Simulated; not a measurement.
**CH₆AlCl₂P: one molecule under many settings**

Aim: run CH₆AlCl₂P under a spread of inputs, and see what each costs and gives.

Method: the settings change from run to run; program: unnamed code, Gaussian basis.

## Step 1: The relaxed structure

The geometry comes from an earlier relaxation with PBE0-D4 in a triple-zeta def2 set; it is a stationary point, not always the lowest conformer.

11 atoms, charge 0, spin multiplicity 1.

Atoms are counted from 1 here; the program's logs count them from 0.

Bond lengths: C1–Al2 1.940 Å, C1–H6 1.093 Å, C1–H7 1.095 Å, C1–H8 1.093 Å, Al2–P3 2.518 Å, Al2–Cl4 2.130 Å, Al2–Cl5 2.130 Å, P3–H9 1.409 Å, P3–H10 1.407 Å, P3–H11 1.409 Å. Angles: Al2–C1–H6 111.9°, Al2–C1–H7 110.0°, Al2–C1–H8 111.9°, H6–C1–H7 107.2°, H6–C1–H8 108.5°, H7–C1–H8 107.2°, C1–Al2–P3 107.4°, C1–Al2–Cl4 118.9°, C1–Al2–Cl5 118.9°, P3–Al2–Cl4 94.9°, P3–Al2–Cl5 95.0°, Cl4–Al2–Cl5 114.5°, Al2–P3–H9 120.6°, Al2–P3–H10 113.1°, Al2–P3–H11 120.5°, H9–P3–H10 99.7°, H9–P3–H11 99.5°, H10–P3–H11 99.7°.

## Step 2: B2GP-PLYP/6-31++G**

This run has charge +1, multiplicity 2.

in.yaml reads:

```yaml
crystal:
  periodic: [false, false, false]
  atoms:
    - {symbol: C, position_ang: [-1.695141, 0.437310, 0.739546]}
    - {symbol: Al, position_ang: [-0.366463, 0.618859, -0.663003]}
    - {symbol: P, position_ang: [1.593102, -0.832088, -0.036262]}
    - {symbol: Cl, position_ang: [-0.709714, -0.335965, -2.536194]}
    - {symbol: Cl, position_ang: [0.765145, 2.419709, -0.781949]}
    - {symbol: H, position_ang: [-2.043413, -0.594373, 0.839359]}
    - {symbol: H, position_ang: [-2.569566, 1.053809, 0.508746]}
    - {symbol: H, position_ang: [-1.311947, 0.768557, 1.708598]}
    - {symbol: H, position_ang: [2.321522, -0.584174, 1.144184]}
    - {symbol: H, position_ang: [2.639684, -0.779816, -0.974725]}
    - {symbol: H, position_ang: [1.442291, -2.228829, 0.072298]}
basis:
  gaussian: {orbitals: "6-31++G**"}
total_charge: 1
magnetization: {spin_polarized: true, initial_magnetization: 1}
hamiltonian: {xc: {name: B2GP-PLYP}}
output: {forces: true}
```

The run is started by

```sh
dft run in.yaml --threads 4 --pin off --events-out ev --progress --plain --max-ram 10444MiB
```

The log of the run:

```text
Functional definition: B2GP-PLYP
  name "B2GP-PLYP"
  cite "Karton, Tarnopolsky, Lamère, Schatz & Martin, J. Phys. Chem. A 112, 12868 (2008) doi:10.1021/jp801805p"
  cite "Becke, Phys. Rev. A 38, 3098 (1988) doi:10.1103/PhysRevA.38.3098"
  cite "Lee, Yang & Parr, Phys. Rev. B 37, 785 (1988) doi:10.1103/PhysRevB.37.785"
  parameter a = 0.65
  parameter c = 0.36
  exchange = (1 - a)*b88_x + a*exact_x
  correlation = (1 - c)*lyp_c + c*(mp2_os + mp2_ss)
1280 factors; integrals over basis functions are off by at most 9.7e-4 eV
mean field evaluation 1: about -42022.5894 eV, gradient 3.6e1 eV
mean field evaluation 2: about -42022.6340 eV, gradient 3.6e1 eV
mean field evaluation 4: about -42029.4799 eV, gradient 5.3e0 eV
mean field evaluation 8: about -42029.9286 eV, gradient 9.7e-1 eV
mean field evaluation 16: about -42030.0399 eV, gradient 2.3e-2 eV
mean field evaluation 32: about -42030.0380 eV, gradient 1.4e-1 eV
mean field -42030.03986657 eV, -1544.5754761123 hartree, gradient 9.7e-6 eV, S^2 0.763207; 6 other end points of the search recorded, 0 dependent functions left out
21 core orbitals not correlated: weight in the atoms' cores, before any rotation towards them, 1.000 or more for the frozen orbitals, at most 0.000 for the correlated occupied ones
reference -42030.04004408 eV, -1544.5754826357 hartree; 16, 15 occupied and 110, 111 virtual orbitals, 1280 factors
second order -18.41187822 eV of doubles, -0.00000000 eV of singles
the calculation of the forces begins
Total energy: -42036.66832024 eV, -1544.8190672918 hartree
Atom 0 at    -1.695141     0.437310     0.739546 Å, force    -2.646278    -0.318663     2.725450 eV/Å
Atom 1 at    -0.366463     0.618859    -0.663003 Å, force     2.309782     0.168782    -2.208011 eV/Å
Atom 2 at     1.593102    -0.832088    -0.036262 Å, force     0.660315    -0.602440     0.385737 eV/Å
Atom 3 at    -0.709714    -0.335965    -2.536194 Å, force    -0.316800     0.181812     0.595463 eV/Å
Atom 4 at     0.765145     2.419709    -0.781949 Å, force    -0.564287    -0.281075     0.302377 eV/Å
Atom 5 at    -2.043413    -0.594373     0.839359 Å, force     0.484978    -0.144775    -0.536766 eV/Å
Atom 6 at    -2.569566     1.053809     0.508746 Å, force     0.361900     0.220811    -0.650868 eV/Å
Atom 7 at    -1.311947     0.768557     1.708598 Å, force     0.628739     0.123083    -0.366074 eV/Å
Atom 8 at     2.321522    -0.584174     1.144184 Å, force    -0.311531     0.186816    -0.136913 eV/Å
Atom 9 at     2.639684    -0.779816    -0.974725 Å, force    -0.338646     0.198038    -0.027440 eV/Å
Atom 10 at     1.442291    -2.228829     0.072298 Å, force    -0.268171     0.267612    -0.082955 eV/Å
Dipole moment:     0.018991    -0.717930     1.110294 e Å
```

Wall time 20 s (4 threads of Arm Neoverse V2, shared host); peak memory 0.88 GiB.

Largest force 3.812 eV/Å, ⟨S²⟩ 0.763.

## Step 3: BCCD(T)/6-31G

This run has charge -1, multiplicity 2, atoms shaken by 0.03 Å, correlated electrons set to all.

in.yaml reads:

```yaml
crystal:
  periodic: [false, false, false]
  atoms:
    - {symbol: C, position_ang: [-1.751440, 0.441896, 0.772992]}
    - {symbol: Al, position_ang: [-0.367661, 0.652895, -0.633243]}
    - {symbol: P, position_ang: [1.592564, -0.809001, -0.022922]}
    - {symbol: Cl, position_ang: [-0.747316, -0.286784, -2.553223]}
    - {symbol: Cl, position_ang: [0.803013, 2.426166, -0.770032]}
    - {symbol: H, position_ang: [-2.032395, -0.611826, 0.793107]}
    - {symbol: H, position_ang: [-2.579672, 1.032172, 0.525841]}
    - {symbol: H, position_ang: [-1.297637, 0.785102, 1.694636]}
    - {symbol: H, position_ang: [2.293788, -0.562366, 1.192014]}
    - {symbol: H, position_ang: [2.596865, -0.756899, -0.956627]}
    - {symbol: H, position_ang: [1.430547, -2.188740, 0.076598]}
basis:
  gaussian: {orbitals: 6-31G}
total_charge: -1
magnetization: {spin_polarized: true, initial_magnetization: 1}
hamiltonian: {xc: {name: HF}}
correlation: {method: bccd_t, electrons: all}
```

Same command.

The log of the run:

```text
Functional definition: HF
  name "HF"
  cite "Fock, Z. Phys. 61, 126 (1930) doi:10.1007/BF01340294"
  parent pbe
  exchange = exact_x
  correlation = 0
877 factors; integrals over basis functions are off by at most 2.3e-4 eV
mean field evaluation 1: about -41981.0552 eV, gradient 1.7e1 eV
mean field evaluation 2: about -41981.0601 eV, gradient 1.7e1 eV
mean field evaluation 4: about -41983.2222 eV, gradient 1.6e0 eV
mean field evaluation 8: about -41983.2883 eV, gradient 4.2e-1 eV
mean field evaluation 16: about -41983.9628 eV, gradient 3.4e-1 eV
mean field evaluation 32: about -41983.2427 eV, gradient 1.2e-1 eV
mean field evaluation 64: about -41983.7037 eV, gradient 1.1e0 eV
mean field evaluation 96: about -41983.4627 eV, gradient 3.4e0 eV
mean field evaluation 128: about -41983.5099 eV, gradient 3.7e-1 eV
mean field evaluation 160: about -41983.5598 eV, gradient 6.4e-1 eV
mean field evaluation 192: about -41983.5655 eV, gradient 6.1e-1 eV
mean field evaluation 224: about -41983.9242 eV, gradient 1.2e-1 eV
mean field evaluation 256: about -41983.2924 eV, gradient 4.0e-3 eV
mean field evaluation 288: about -41981.3452 eV, gradient 6.1e-1 eV
mean field evaluation 320: about -41981.3255 eV, gradient 2.5e-1 eV
mean field evaluation 352: about -41981.3273 eV, gradient 7.9e-2 eV
mean field evaluation 384: about -41983.7100 eV, gradient 4.6e0 eV
mean field evaluation 416: about -41983.8391 eV, gradient 1.1e0 eV
mean field evaluation 448: about -41981.3358 eV, gradient 2.6e-4 eV
mean field -41983.96495665 eV, -1542.8822544032 hartree, gradient 5.6e-6 eV, S^2 0.759158; 18 other end points of the search recorded, 0 dependent functions left out
determinant -41983.96495665 eV, -1542.8822544032 hartree, with singles and doubles -41993.05787315 eV, -1543.2164129215 hartree
determinant -41983.94344041 eV, -1542.8814636962 hartree, with singles and doubles -41992.98119633 eV, -1543.2135951003 hartree
determinant -41983.93415208 eV, -1542.8811223562 hartree, with singles and doubles -41993.01438957 eV, -1543.2148149291 hartree
determinant -41983.88798125 eV, -1542.8794256094 hartree, with singles and doubles -41992.99234328 eV, -1543.2140047431 hartree
determinant -41983.29243884 eV, -1542.8575398296 hartree, with singles and doubles -41992.66998842 eV, -1543.2021584203 hartree
determinant -41983.25477607 eV, -1542.8561557485 hartree, with singles and doubles -41992.61354788 eV, -1543.2000842690 hartree
determinant -41981.33576068 eV, -1542.7856332335 hartree, with singles and doubles -41990.70402486 eV, -1543.1299105921 hartree
determinant -41983.96495665 eV, -1542.8822544032 hartree, with singles and doubles -41993.06193423 eV, -1543.2165621633 hartree
determinant -41983.94344041 eV, -1542.8814636962 hartree, with singles and doubles -41992.97572700 eV, -1543.2133941060 hartree
determinant -41983.93415208 eV, -1542.8811223562 hartree, with singles and doubles -41993.06016978 eV, -1543.2164973210 hartree
determinant -41983.88798125 eV, -1542.8794256094 hartree, with singles and doubles -41992.97481751 eV, -1543.2133606828 hartree
determinant -41983.29243884 eV, -1542.8575398296 hartree, with singles and doubles -41992.68252102 eV, -1543.2026189848 hartree
determinant -41983.25477607 eV, -1542.8561557485 hartree, with singles and doubles -41992.67667429 eV, -1543.2024041215 hartree
reference -41983.96495665 eV, -1542.8822544032 hartree; 38, 37 occupied and 35, 36 virtual orbitals, 877 factors
second order -7.77616416 eV of doubles, -0.00000000 eV of singles
cycle   1  -9.08635161 eV  change    1.1e-2 eV  update   1.3e-2
cycle   2  -9.07863786 eV  change    7.7e-3 eV  update   3.0e-3
cycle   3  -9.07762156 eV  change    1.0e-3 eV  update   1.5e-3
cycle   4  -9.07740519 eV  change    2.2e-4 eV  update   7.6e-4
cycle   5  -9.07760606 eV  change   -2.0e-4 eV  update   5.3e-4
cycle   6  -9.07759750 eV  change    8.6e-6 eV  update   3.8e-4
cycle   7  -9.07760914 eV  change   -1.2e-5 eV  update   2.6e-4
cycle   8  -9.07760522 eV  change    3.9e-6 eV  update   1.8e-4
cycle   9  -9.07758007 eV  change    2.5e-5 eV  update   1.1e-4
cycle  10  -9.07758007 eV  change   -7.9e-9 eV  update   6.2e-5
perturbative correction -0.21212040 eV, -0.0077952810 hartree
Total energy: -41993.25465712 eV, -1543.2236445989 hartree
```

Run time: 5.8 min. Hardware: 4 threads of Arm Neoverse V2, shared host; peak memory 1.4 GiB.

⟨S²⟩ 0.759.

## Step 4: LC-wPBE/aug-cc-pVDZ

Options: atoms shaken by 0.08 Å, a grid of angular degree 23, the search for lower states set to off.

in.yaml reads:

```yaml
crystal:
  periodic: [false, false, false]
  atoms:
    - {symbol: C, position_ang: [-1.643070, 0.369286, 0.777879]}
    - {symbol: Al, position_ang: [-0.258075, 0.657599, -0.558159]}
    - {symbol: P, position_ang: [1.492438, -0.794517, -0.058477]}
    - {symbol: Cl, position_ang: [-0.569866, -0.439831, -2.492898]}
    - {symbol: Cl, position_ang: [0.786221, 2.286080, -0.880635]}
    - {symbol: H, position_ang: [-2.112981, -0.584953, 0.766476]}
    - {symbol: H, position_ang: [-2.635223, 1.111463, 0.480699]}
    - {symbol: H, position_ang: [-1.354466, 0.732473, 1.665731]}
    - {symbol: H, position_ang: [2.261124, -0.736025, 1.235441]}
    - {symbol: H, position_ang: [2.573051, -0.864460, -0.964388]}
    - {symbol: H, position_ang: [1.484304, -2.265210, 0.104523]}
basis:
  gaussian: {orbitals: aug-cc-pVDZ, final_grid: {core_spheres: 8, valence_spheres: 7, degree: 23}}
hamiltonian: {xc: {name: LC-wPBE}}
scf: {lower_state_search: off}
output: {forces: true}
```

Same command.

The log of the run:

```text
Functional definition: LC-wPBE
  name "LC-wPBE"
  cite "Vydrov & Scuseria, J. Chem. Phys. 125, 234109 (2006) doi:10.1063/1.2409292"
  cite "Heyd & Scuseria, J. Chem. Phys. 120, 7274 (2004) doi:10.1063/1.1668634"
  cite "Ernzerhof & Perdew, J. Chem. Phys. 109, 3313 (1998) doi:10.1063/1.476928"
  cite "Perdew, Burke & Ernzerhof, Phys. Rev. Lett. 77, 3865 (1996) doi:10.1103/PhysRevLett.77.3865"
  parent pbe
  parameter omega = 0.4/bohr
  exchange = pbe_x_sr(omega) + exact_x_lr(omega)
  correlation = pbe_c
these checks for a lower state are left out or cut short: stability, starts, cluster_reference, orbital_swaps, neighbouring_geometries, increment
1926 factors; their error is unknown
877 factors; integrals over basis functions are off by at most 1.9e-5 eV
mean field evaluation 1: about -42052.1276 eV, gradient 4.2e1 eV
mean field evaluation 2: about -42054.8029 eV, gradient 2.7e1 eV
mean field evaluation 4: about -42056.7242 eV, gradient 1.0e0 eV
mean field evaluation 8: about -42056.6861 eV, gradient 1.3e-1 eV
mean field evaluation 16: about -42056.6861 eV, gradient 7.0e-5 eV
mean field -42056.68612957 eV, -1545.5547082159 hartree, gradient 5.0e-6 eV, S^2 0.000000; 0 other end points of the search recorded, 0 dependent functions left out
the calculation of the forces begins
reference -42056.68612958 eV, -1545.5547082163 hartree; 37, 37 occupied and 148, 148 virtual orbitals, 1926 factors
Total energy: -42056.68612958 eV, -1545.5547082163 hartree
Atom 0 at    -1.643070     0.369286     0.777879 Å, force    -3.649926     2.288781    -4.951724 eV/Å
Atom 1 at    -0.258075     0.657599    -0.558159 Å, force    -3.334113    -3.052968    -0.674432 eV/Å
Atom 2 at     1.492438    -0.794517    -0.058477 Å, force     2.632869    -3.008163     2.302064 eV/Å
Atom 3 at    -0.569866    -0.439831    -2.492898 Å, force     0.012903     0.325323     0.576929 eV/Å
Atom 4 at     0.786221     2.286080    -0.880635 Å, force     1.947839     3.336344    -0.433334 eV/Å
Atom 5 at    -2.112981    -0.584953     0.766476 Å, force    -0.128235    -1.218823     0.317012 eV/Å
Atom 6 at    -2.635223     1.111463     0.480699 Å, force     2.874005    -1.876919     0.646425 eV/Å
Atom 7 at    -1.354466     0.732473     1.665731 Å, force     1.073174     1.078862     4.098595 eV/Å
Atom 8 at     2.261124    -0.736025     1.235441 Å, force    -0.721566     0.498766    -1.415481 eV/Å
Atom 9 at     2.573051    -0.864460    -0.964388 Å, force     0.049805     0.451555    -0.079590 eV/Å
Atom 10 at     1.484304    -2.265210     0.104523 Å, force    -0.756755     1.177242    -0.386464 eV/Å
Dipole moment:     0.599741    -0.434111     0.771402 e Å
Checks for a lower state left out: stability, starts, cluster_reference, orbital_swaps, neighbouring_geometries, increment
```

It took 2.3 s on 4 threads of Arm Neoverse V2, shared host; peak memory 0.48 GiB.

Largest force 6.564 eV/Å, dipole 5.14 D.

## Step 5: HSE06/x2c-TZVPPall

Set apart from the defaults: multiplicity 3, restricted open-shell orbitals, relativity set to none.

in.yaml reads:

```yaml
crystal:
  periodic: [false, false, false]
  atoms:
    - {symbol: C, position_ang: [-1.695141, 0.437310, 0.739546]}
    - {symbol: Al, position_ang: [-0.366463, 0.618859, -0.663003]}
    - {symbol: P, position_ang: [1.593102, -0.832088, -0.036262]}
    - {symbol: Cl, position_ang: [-0.709714, -0.335965, -2.536194]}
    - {symbol: Cl, position_ang: [0.765145, 2.419709, -0.781949]}
    - {symbol: H, position_ang: [-2.043413, -0.594373, 0.839359]}
    - {symbol: H, position_ang: [-2.569566, 1.053809, 0.508746]}
    - {symbol: H, position_ang: [-1.311947, 0.768557, 1.708598]}
    - {symbol: H, position_ang: [2.321522, -0.584174, 1.144184]}
    - {symbol: H, position_ang: [2.639684, -0.779816, -0.974725]}
    - {symbol: H, position_ang: [1.442291, -2.228829, 0.072298]}
basis:
  gaussian: {orbitals: x2c-TZVPPall}
magnetization: {spin_polarized: false, initial_magnetization: 2}
hamiltonian: {xc: {name: HSE06}, pseudopotentials: {relativity: none}}
output: {forces: true}
```

Same command.

The log of the run:

```text
Functional definition: HSE06
  name "HSE06"
  cite "Heyd, Scuseria & Ernzerhof, J. Chem. Phys. 118, 8207 (2003) doi:10.1063/1.1564060"
  cite "Krukau, Vydrov, Izmaylov & Scuseria, J. Chem. Phys. 125, 224106 (2006) doi:10.1063/1.2404663"
  cite "Heyd & Scuseria, J. Chem. Phys. 120, 7274 (2004) doi:10.1063/1.1668634"
  cite "Ernzerhof & Perdew, J. Chem. Phys. 109, 3313 (1998) doi:10.1063/1.476928"
  cite "Perdew, Burke & Ernzerhof, Phys. Rev. Lett. 77, 3865 (1996) doi:10.1103/PhysRevLett.77.3865"
  parent pbe
  parameter a = 0.25
  parameter omega = 0.11/bohr
  # The whole range is PBE's own exchange, as in plane waves. The composition of these papers is wPBEh.
  exchange = pbe_x - a*pbe_x_sr(omega) + a*exact_x_sr(omega)
  correlation = pbe_c
1730 factors; their error is unknown
129 factors; integrals over basis functions are off by at most 6.4e-7 eV
mean field evaluation 1: about -42021.9994 eV, gradient 5.7e1 eV
mean field evaluation 2: about -42006.2532 eV, gradient 7.9e1 eV
mean field evaluation 4: about -42028.2083 eV, gradient 2.2e1 eV
mean field evaluation 8: about -42030.5968 eV, gradient 2.6e0 eV
mean field evaluation 16: about -42030.7284 eV, gradient 2.0e-2 eV
mean field evaluation 32: about -42030.7284 eV, gradient 5.2e-5 eV
mean field evaluation 64: about -42029.3115 eV, gradient 3.2e0 eV
mean field evaluation 96: about -42021.2882 eV, gradient 5.7e1 eV
mean field -42030.72843061 eV, -1544.6007803741 hartree, gradient 8.1e-6 eV, S^2 2.000000; 12 other end points of the search recorded, 0 dependent functions left out
the calculation of the forces begins
reference -42030.72848479 eV, -1544.6007823652 hartree; 38, 36 occupied and 245, 247 virtual orbitals, 1730 factors
WARN: the results are in doubt because the basis set is contracted for relativity, which is off
Total energy: -42030.72848479 eV, -1544.6007823652 hartree
Atom 0 at    -1.695141     0.437310     0.739546 Å, force    -0.803677    -0.153989     0.917970 eV/Å
Atom 1 at    -0.366463     0.618859    -0.663003 Å, force     0.732599    -0.175693    -0.351650 eV/Å
Atom 2 at     1.593102    -0.832088    -0.036262 Å, force    -1.741505    -0.178219     1.663137 eV/Å
Atom 3 at    -0.709714    -0.335965    -2.536194 Å, force    -0.122738    -0.058546     0.111213 eV/Å
Atom 4 at     0.765145     2.419709    -0.781949 Å, force    -0.089173     0.011064     0.150470 eV/Å
Atom 5 at    -2.043413    -0.594373     0.839359 Å, force     0.232974     0.043717    -0.127995 eV/Å
Atom 6 at    -2.569566     1.053809     0.508746 Å, force    -0.002627     0.189953    -0.292726 eV/Å
Atom 7 at    -1.311947     0.768557     1.708598 Å, force     0.176900    -0.058314    -0.191317 eV/Å
Atom 8 at     2.321522    -0.584174     1.144184 Å, force     0.237881     0.816739     0.004386 eV/Å
Atom 9 at     2.639684    -0.779816    -0.974725 Å, force     1.733591    -0.156137    -1.168823 eV/Å
Atom 10 at     1.442291    -2.228829     0.072298 Å, force    -0.354224    -0.280576    -0.714664 eV/Å
Dipole moment:    -0.065089    -0.251248     0.448416 e Å
In doubt: the basis set is contracted for relativity, which is off
```

It took 64 s on 4 threads of Arm Neoverse V2, shared host; peak memory 1.9 GiB.

Largest force 2.415 eV/Å, dipole 2.49 D. The log holds a warning on this run.

## Step 6: LC-wPBE/6-31G*

Changes to in.yaml since step 5:

```diff
@@ -15,5 +15,4 @@
 basis:
-  gaussian: {orbitals: x2c-TZVPPall}
-magnetization: {spin_polarized: false, initial_magnetization: 2}
-hamiltonian: {xc: {name: HSE06}, pseudopotentials: {relativity: none}}
+  gaussian: {orbitals: "6-31G*"}
+hamiltonian: {xc: {name: LC-wPBE}}
 output: {forces: true}
```

The command is unchanged.

The log of the run:

```text
Functional definition: LC-wPBE
  name "LC-wPBE"
  cite "Vydrov & Scuseria, J. Chem. Phys. 125, 234109 (2006) doi:10.1063/1.2409292"
  cite "Heyd & Scuseria, J. Chem. Phys. 120, 7274 (2004) doi:10.1063/1.1668634"
  cite "Ernzerhof & Perdew, J. Chem. Phys. 109, 3313 (1998) doi:10.1063/1.476928"
  cite "Perdew, Burke & Ernzerhof, Phys. Rev. Lett. 77, 3865 (1996) doi:10.1103/PhysRevLett.77.3865"
  parent pbe
  parameter omega = 0.4/bohr
  exchange = pbe_x_sr(omega) + exact_x_lr(omega)
  correlation = pbe_c
1307 factors; their error is unknown
392 factors; integrals over basis functions are off by at most 1.1e-5 eV
mean field evaluation 1: about -42053.0322 eV, gradient 3.2e1 eV
mean field evaluation 2: about -42054.9823 eV, gradient 2.0e1 eV
mean field evaluation 4: about -42055.8985 eV, gradient 7.5e-1 eV
mean field evaluation 8: about -42055.8652 eV, gradient 1.6e-1 eV
mean field -42055.86522067 eV, -1545.5245403702 hartree, gradient 3.0e-5 eV, S^2 0.000000; 0 other end points of the search recorded, 0 dependent functions left out
the calculation of the forces begins
reference -42055.86522067 eV, -1545.5245403705 hartree; 37, 37 occupied and 66, 66 virtual orbitals, 1307 factors
Total energy: -42055.86522067 eV, -1545.5245403705 hartree
Atom 0 at    -1.695141     0.437310     0.739546 Å, force     0.052251     0.023183    -0.080862 eV/Å
Atom 1 at    -0.366463     0.618859    -0.663003 Å, force     0.033349    -0.035652     0.026600 eV/Å
Atom 2 at     1.593102    -0.832088    -0.036262 Å, force     0.251062    -0.192637     0.089984 eV/Å
Atom 3 at    -0.709714    -0.335965    -2.536194 Å, force    -0.025888     0.018394    -0.032006 eV/Å
Atom 4 at     0.765145     2.419709    -0.781949 Å, force    -0.015489     0.036981    -0.018825 eV/Å
Atom 5 at    -2.043413    -0.594373     0.839359 Å, force    -0.027157    -0.030604     0.021783 eV/Å
Atom 6 at    -2.569566     1.053809     0.508746 Å, force    -0.029296     0.006670     0.014124 eV/Å
Atom 7 at    -1.311947     0.768557     1.708598 Å, force    -0.007343     0.006426     0.045337 eV/Å
Atom 8 at     2.321522    -0.584174     1.144184 Å, force    -0.099086     0.004474    -0.122689 eV/Å
Atom 9 at     2.639684    -0.779816    -0.974725 Å, force    -0.113816     0.007740     0.079944 eV/Å
Atom 10 at     1.442291    -2.228829     0.072298 Å, force    -0.018587     0.155026    -0.023389 eV/Å
Dipole moment:     0.566793    -0.763673     0.721326 e Å
```

Wall time 1.6 s (4 threads of Arm Neoverse V2, shared host).

Largest force 0.329 eV/Å, dipole 5.73 D.

(Part 1 of 2 ends here.)
